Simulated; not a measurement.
# AuBrH2O: one molecule under many settings, part 2 of 2

Gaussian basis; the settings change from run to run. Earlier steps stand in the parts before.

## (5) B2GP-PLYP/def2-TZVPD

This run has charge -1, multiplicity 2, density fitting with def2-universal-jkfit, high accuracy.

The input, in.yaml:

```yaml
crystal:
  periodic: [false, false, false]
  atoms:
    - {symbol: O, position_ang: [-0.767499, 0.823561, -0.430330]}
    - {symbol: Au, position_ang: [0.756443, -0.410401, 0.488493]}
    - {symbol: Br, position_ang: [2.407266, -1.738220, 1.485138]}
    - {symbol: H, position_ang: [-1.651967, 0.563212, -0.152223]}
    - {symbol: H, position_ang: [-0.744233, 0.761857, -1.391088]}
basis:
  gaussian: {orbitals: def2-TZVPD, fitting: {mean_field: def2-universal-jkfit}}
total_charge: -1
magnetization: {spin_polarized: true, initial_magnetization: 1}
hamiltonian: {xc: {name: B2GP-PLYP}}
accuracy: high
```

Run with:

```bash
$ dft run in.yaml --threads 2 --pin off --events-out ev --progress --plain --max-ram 32768MiB --backend cpu
```

The log of the run:

```text
Functional definition: B2GP-PLYP
  name "B2GP-PLYP"
  cite "Karton, Tarnopolsky, Lamère, Schatz & Martin, J. Phys. Chem. A 112, 12868 (2008) doi:10.1021/jp801805p"
  cite "Becke, Phys. Rev. A 38, 3098 (1988) doi:10.1103/PhysRevA.38.3098"
  cite "Lee, Yang & Parr, Phys. Rev. B 37, 785 (1988) doi:10.1103/PhysRevB.37.785"
  parameter a = 0.65
  parameter c = 0.36
  exchange = (1 - a)*b88_x + a*exact_x
  correlation = (1 - c)*lyp_c + c*(mp2_os + mp2_ss)
626 factors; integrals over basis functions are off by at most 8.8e-1 eV
mean field evaluation 1: about -75787.9230 eV, gradient 1.4e1 eV
mean field evaluation 2: about -75787.9245 eV, gradient 1.4e1 eV
mean field evaluation 4: about -75788.9582 eV, gradient 2.4e0 eV
mean field evaluation 8: about -75789.0218 eV, gradient 1.2e-1 eV
mean field evaluation 16: about -75789.0224 eV, gradient 5.9e-4 eV
mean field -75789.02236299 eV, -2785.1952001956 hartree, gradient 6.3e-8 eV, S^2 0.752507; 0 other end points of the search recorded, 0 dependent functions left out
10 core orbitals not correlated: weight in the atoms' cores, before any rotation towards them, 1.000 or more for the frozen orbitals, at most 0.000 for the correlated occupied ones
reference -75789.02237769 eV, -2785.1952007357 hartree; 23, 22 occupied and 125, 126 virtual orbitals, 626 factors
second order -30.65705093 eV of doubles, -0.00000000 eV of singles
Total energy: -75800.05891603 eV, -2785.6007860387 hartree
```

Run time: 16 s. Hardware: 2 threads, shared host; peak memory 0.47 GiB.

⟨S²⟩ 0.753.

## (6) r2SCAN0/def2-mTZVPP

in.yaml, as its differences from that of step 5:

```diff
@@ -9,6 +9,4 @@
 basis:
-  gaussian: {orbitals: def2-TZVPD, fitting: {mean_field: def2-universal-jkfit}}
-total_charge: -1
-magnetization: {spin_polarized: true, initial_magnetization: 1}
-hamiltonian: {xc: {name: B2GP-PLYP}}
-accuracy: high
+  gaussian: {orbitals: def2-mTZVPP}
+hamiltonian: {xc: {name: r2SCAN0}}
+output: {forces: true}
```

Same command.

The log of the run:

```text
Functional definition: r2SCAN0
  name "r2SCAN0"
  cite "Bursch, Neugebauer, Ehlert & Grimme, J. Chem. Phys. 156, 134105 (2022) doi:10.1063/5.0086040"
  cite "Furness, Kaplan, Ning, Perdew & Sun, J. Phys. Chem. Lett. 11, 8208 (2020) doi:10.1021/acs.jpclett.0c02405"
  cite "Furness, Kaplan, Ning, Perdew & Sun, J. Phys. Chem. Lett. 11, 9248 (2020) doi:10.1021/acs.jpclett.0c03077"
  parent r2scan
  parameter a = 0.25
  parameter k0 = 0.174
  parameter k1 = 0.065
  parameter a1 = 4.9479
  exchange = (1 - a)*r2scan_x(k0 = k0, k1 = k1, a1 = a1) + a*exact_x
  correlation = r2scan_c
1063 factors; integrals over basis functions are off by at most 7.9e-4 eV
mean field evaluation 1: about -75817.4363 eV, gradient 4.0e1 eV
mean field evaluation 2: about -75815.6728 eV, gradient 5.3e1 eV
mean field evaluation 4: about -75820.0077 eV, gradient 2.2e0 eV
mean field evaluation 8: about -75820.0959 eV, gradient 2.3e-1 eV
mean field evaluation 16: about -75820.0960 eV, gradient 1.3e-5 eV
mean field -75820.09598962 eV, -2786.3371349118 hartree, gradient 1.4e-5 eV, S^2 0.000000; 0 other end points of the search recorded, 0 dependent functions left out
the calculation of the forces begins
reference -75820.09599911 eV, -2786.3371352603 hartree; 32, 32 occupied and 74, 74 virtual orbitals, 1063 factors
Total energy: -75820.09599911 eV, -2786.3371352603 hartree
Atom 0 at    -0.767499     0.823561    -0.430330 Å, force    -0.144375     0.006541    -0.104510 eV/Å
Atom 1 at     0.756443    -0.410401     0.488493 Å, force    -0.114241     0.082177    -0.070677 eV/Å
Atom 2 at     2.407266    -1.738220     1.485138 Å, force     0.117836    -0.096237     0.070960 eV/Å
Atom 3 at    -1.651967     0.563212    -0.152223 Å, force     0.182429     0.028315    -0.100793 eV/Å
Atom 4 at    -0.744233     0.761857    -1.391088 Å, force    -0.041648    -0.020795     0.205021 eV/Å
Dipole moment:    -1.243732     0.662604    -0.805068 e Å
```

It took 7 s on 2 threads, shared host.

Largest force 0.210 eV/Å, dipole 7.80 D.

## (7) BLYP/x2c-TZVPPall

Set apart from the defaults: charge +1, multiplicity 2, atoms shaken by 0.08 Å, D4 dispersion.

The input, in.yaml:

```yaml
crystal:
  periodic: [false, false, false]
  atoms:
    - {symbol: O, position_ang: [-0.790890, 0.836812, -0.336439]}
    - {symbol: Au, position_ang: [0.734760, -0.423455, 0.503455]}
    - {symbol: Br, position_ang: [2.355890, -1.723927, 1.512334]}
    - {symbol: H, position_ang: [-1.756370, 0.602506, -0.182381]}
    - {symbol: H, position_ang: [-0.753755, 0.804765, -1.306383]}
basis:
  gaussian: {orbitals: x2c-TZVPPall}
total_charge: 1
magnetization: {spin_polarized: true, initial_magnetization: 1}
hamiltonian: {xc: {name: BLYP}, dispersion: d4}
```

Launched as before.

The log of the run:

```text
Functional definition: BLYP
  name "BLYP"
  cite "Becke, Phys. Rev. A 38, 3098 (1988) doi:10.1103/PhysRevA.38.3098"
  cite "Lee, Yang & Parr, Phys. Rev. B 37, 785 (1988) doi:10.1103/PhysRevB.37.785"
  parameter beta = 0.0042
  parameter a = 0.04918
  parameter b = 0.132
  parameter c = 0.2533
  parameter d = 0.349
  exchange = b88_x(beta = beta)
  correlation = lyp_c(a = a, b = b, c = c, d = d)
1470 factors; their error is unknown
mean field evaluation 1: about -590509.8499 eV, gradient 6.9e1 eV
mean field evaluation 2: about -590395.8927 eV, gradient 1.7e2 eV
mean field evaluation 4: about -590519.7752 eV, gradient 3.0e1 eV
mean field evaluation 8: about -590525.3931 eV, gradient 8.2e-1 eV
mean field evaluation 16: about -590525.4037 eV, gradient 5.7e-2 eV
mean field evaluation 32: about -590525.3896 eV, gradient 5.8e-5 eV
mean field evaluation 64: about -590525.3101 eV, gradient 1.1e-1 eV
mean field -590525.38959347 eV, -21701.4077950745 hartree, gradient 3.5e-6 eV, S^2 0.751532; 8 other end points of the search recorded, 0 dependent functions left out
reference -590525.38989875 eV, -21701.4078062935 hartree; 62, 61 occupied and 142, 143 virtual orbitals, 1470 factors
Total energy: -590525.56230341 eV, -21701.4141420477 hartree
Relativity: scalar
```

Run time: 43 s. Hardware: 2 threads, shared host; peak memory 0.73 GiB.

⟨S²⟩ 0.752.

## (8) PBE0-DH/x2c-TZVPPall

This run has the search for lower states set to light.

The input, in.yaml:

```yaml
crystal:
  periodic: [false, false, false]
  atoms:
    - {symbol: O, position_ang: [-0.767499, 0.823561, -0.430330]}
    - {symbol: Au, position_ang: [0.756443, -0.410401, 0.488493]}
    - {symbol: Br, position_ang: [2.407266, -1.738220, 1.485138]}
    - {symbol: H, position_ang: [-1.651967, 0.563212, -0.152223]}
    - {symbol: H, position_ang: [-0.744233, 0.761857, -1.391088]}
basis:
  gaussian: {orbitals: x2c-TZVPPall}
hamiltonian: {xc: {name: PBE0-DH}}
scf: {lower_state_search: light}
output: {forces: true}
```

Launched as before.

The log of the run:

```text
Functional definition: PBE0-DH
  name "PBE0-DH"
  cite "Brémond & Adamo, J. Chem. Phys. 135, 024106 (2011) doi:10.1063/1.3604569"
  cite "Perdew, Burke & Ernzerhof, Phys. Rev. Lett. 77, 3865 (1996) doi:10.1103/PhysRevLett.77.3865"
  parameter a = 1/2
  parameter c = 1/8
  exchange = (1 - a)*pbe_x + a*exact_x
  correlation = (1 - c)*pbe_c + c*(mp2_os + mp2_ss)
1499 factors; integrals over basis functions are off by at most 6.0e-4 eV
mean field evaluation 1: about -590456.2722 eV, gradient 3.8e1 eV
mean field evaluation 2: about -590456.3160 eV, gradient 3.8e1 eV
mean field evaluation 4: about -590458.6651 eV, gradient 5.2e0 eV
mean field evaluation 8: about -590458.6931 eV, gradient 5.9e-1 eV
mean field evaluation 16: about -590458.6937 eV, gradient 3.6e-4 eV
mean field -590458.69372806 eV, -21698.9567672291 hartree, gradient 5.0e-6 eV, S^2 0.000000; 0 other end points of the search recorded, 0 dependent functions left out
33 core orbitals not correlated: weight in the atoms' cores, before any rotation towards them, 1.000 or more for the frozen orbitals, at most 0.000 for the correlated occupied ones
reference -590458.69374829 eV, -21698.9567679723 hartree; 29, 29 occupied and 142, 142 virtual orbitals, 1499 factors
second order -42.74130444 eV of doubles, -0.00000000 eV of singles
the calculation of the forces begins
Total energy: -590464.03641135 eV, -21699.1531072182 hartree
Relativity: scalar
Atom 0 at    -0.767499     0.823561    -0.430330 Å, force    -0.106022    -0.204257    -0.110206 eV/Å
Atom 1 at     0.756443    -0.410401     0.488493 Å, force     0.036676    -0.034915     0.021118 eV/Å
Atom 2 at     2.407266    -1.738220     1.485138 Å, force    -0.215951     0.171481    -0.130679 eV/Å
Atom 3 at    -1.651967     0.563212    -0.152223 Å, force     0.317204     0.072080    -0.128344 eV/Å
Atom 4 at    -0.744233     0.761857    -1.391088 Å, force    -0.031907    -0.004388     0.348112 eV/Å
Dipole moment:    -1.210126     0.635996    -0.784711 e Å
```

It took 44 s on 2 threads, shared host; peak memory 0.79 GiB.

Largest force 0.350 eV/Å, dipole 7.57 D.

## (9) BLYP/def2-SVP

Set apart from the defaults: D3(BJ) dispersion.

in.yaml, as its differences from that of step 8:

```diff
@@ -9,5 +9,3 @@
 basis:
-  gaussian: {orbitals: x2c-TZVPPall}
-hamiltonian: {xc: {name: PBE0-DH}}
-scf: {lower_state_search: light}
-output: {forces: true}
+  gaussian: {orbitals: def2-SVP}
+hamiltonian: {xc: {name: BLYP}, dispersion: d3bj}
```

Launched as before.

The log of the run:

```text
Functional definition: BLYP
  name "BLYP"
  cite "Becke, Phys. Rev. A 38, 3098 (1988) doi:10.1103/PhysRevA.38.3098"
  cite "Lee, Yang & Parr, Phys. Rev. B 37, 785 (1988) doi:10.1103/PhysRevB.37.785"
  parameter beta = 0.0042
  parameter a = 0.04918
  parameter b = 0.132
  parameter c = 0.2533
  parameter d = 0.349
  exchange = b88_x(beta = beta)
  correlation = lyp_c(a = a, b = b, c = c, d = d)
924 factors; their error is unknown
mean field evaluation 1: about -75806.2146 eV, gradient 5.0e1 eV
mean field evaluation 2: about -75792.5530 eV, gradient 9.8e1 eV
mean field evaluation 4: about -75810.4748 eV, gradient 6.6e0 eV
mean field evaluation 8: about -75810.5843 eV, gradient 1.2e-1 eV
mean field evaluation 16: about -75810.5204 eV, gradient 6.5e-5 eV
mean field -75810.52039816 eV, -2785.9852384160 hartree, gradient 6.5e-5 eV, S^2 0.000000; 0 other end points of the search recorded, 0 dependent functions left out
reference -75810.52069629 eV, -2785.9852493720 hartree; 32, 32 occupied and 56, 56 virtual orbitals, 924 factors
Total energy: -75810.73250513 eV, -2785.9930332034 hartree
```

Run time: 1.3 s. Hardware: 2 threads, shared host.

## (10) All runs side by side

| level | charge | multiplicity | geometry | functions | energy (eV) | time |
| --- | --- | --- | --- | --- | --- | --- |
| PBE0-DH/x2c-TZVPPall | -1 | 2 | relaxed, point charge | 204 | -590466.871 | 2 min |
| PBE0-DH/ANO-RCC-VTZP | 1 | 2 | relaxed | 185 | -590454.290 | 4.4 min |
| BCCD(T)/def2-mTZVPP | 0 | 3 | relaxed | 106 | -75747.758 | 22 s |
| B2GP-PLYP/def2-TZVPD | -1 | 2 | relaxed | 158 | -75800.059 | 16 s |
| r2SCAN0/def2-mTZVPP | 0 | 1 | relaxed | 106 | -75820.096 | 7 s |
| BLYP/x2c-TZVPPall | 1 | 2 | shaken | 204 | -590525.562 | 43 s |
| PBE0-DH/x2c-TZVPPall | 0 | 1 | relaxed | 204 | -590464.036 | 44 s |
| BLYP/def2-SVP | 0 | 1 | relaxed | 88 | -75810.733 | 1.3 s |

## (11) Summary of results

This closing draws on all 2 parts.

| quantity | value |
| --- | --- |
| runs | 8 |
| quickest | BLYP/def2-SVP, 1.3 s |
| slowest | PBE0-DH/ANO-RCC-VTZP, 4.4 min |
| spread of total energies, same state and geometry | 514653.3 eV |
| dipole, same state and geometry | 7.57 to 7.80 D |

**Reading.** Run time spans a factor of 210, from BLYP/def2-SVP to PBE0-DH/ANO-RCC-VTZP. The jobs differ in tasks and options as well as level. The totals spread over 514653 eV; they can't be compared across methods or bases. Some of these runs are scalar-relativistic and others not, which shifts the totals of all-electron atoms past neon by eV; core potentials, where a basis has them, take the core out of the total altogether. At the PBE0-D4/def2-TZVP geometry and in the same state, runs without warnings or point charges leave forces up to 0.35 eV/Å (PBE0-DH/x2c-TZVPPall).

Hardware for the timed runs behind this: 2 threads (processor not recorded), plus one NVIDIA H100 GPU for one of the runs. Some GPUs were shared, and the program was a development build.
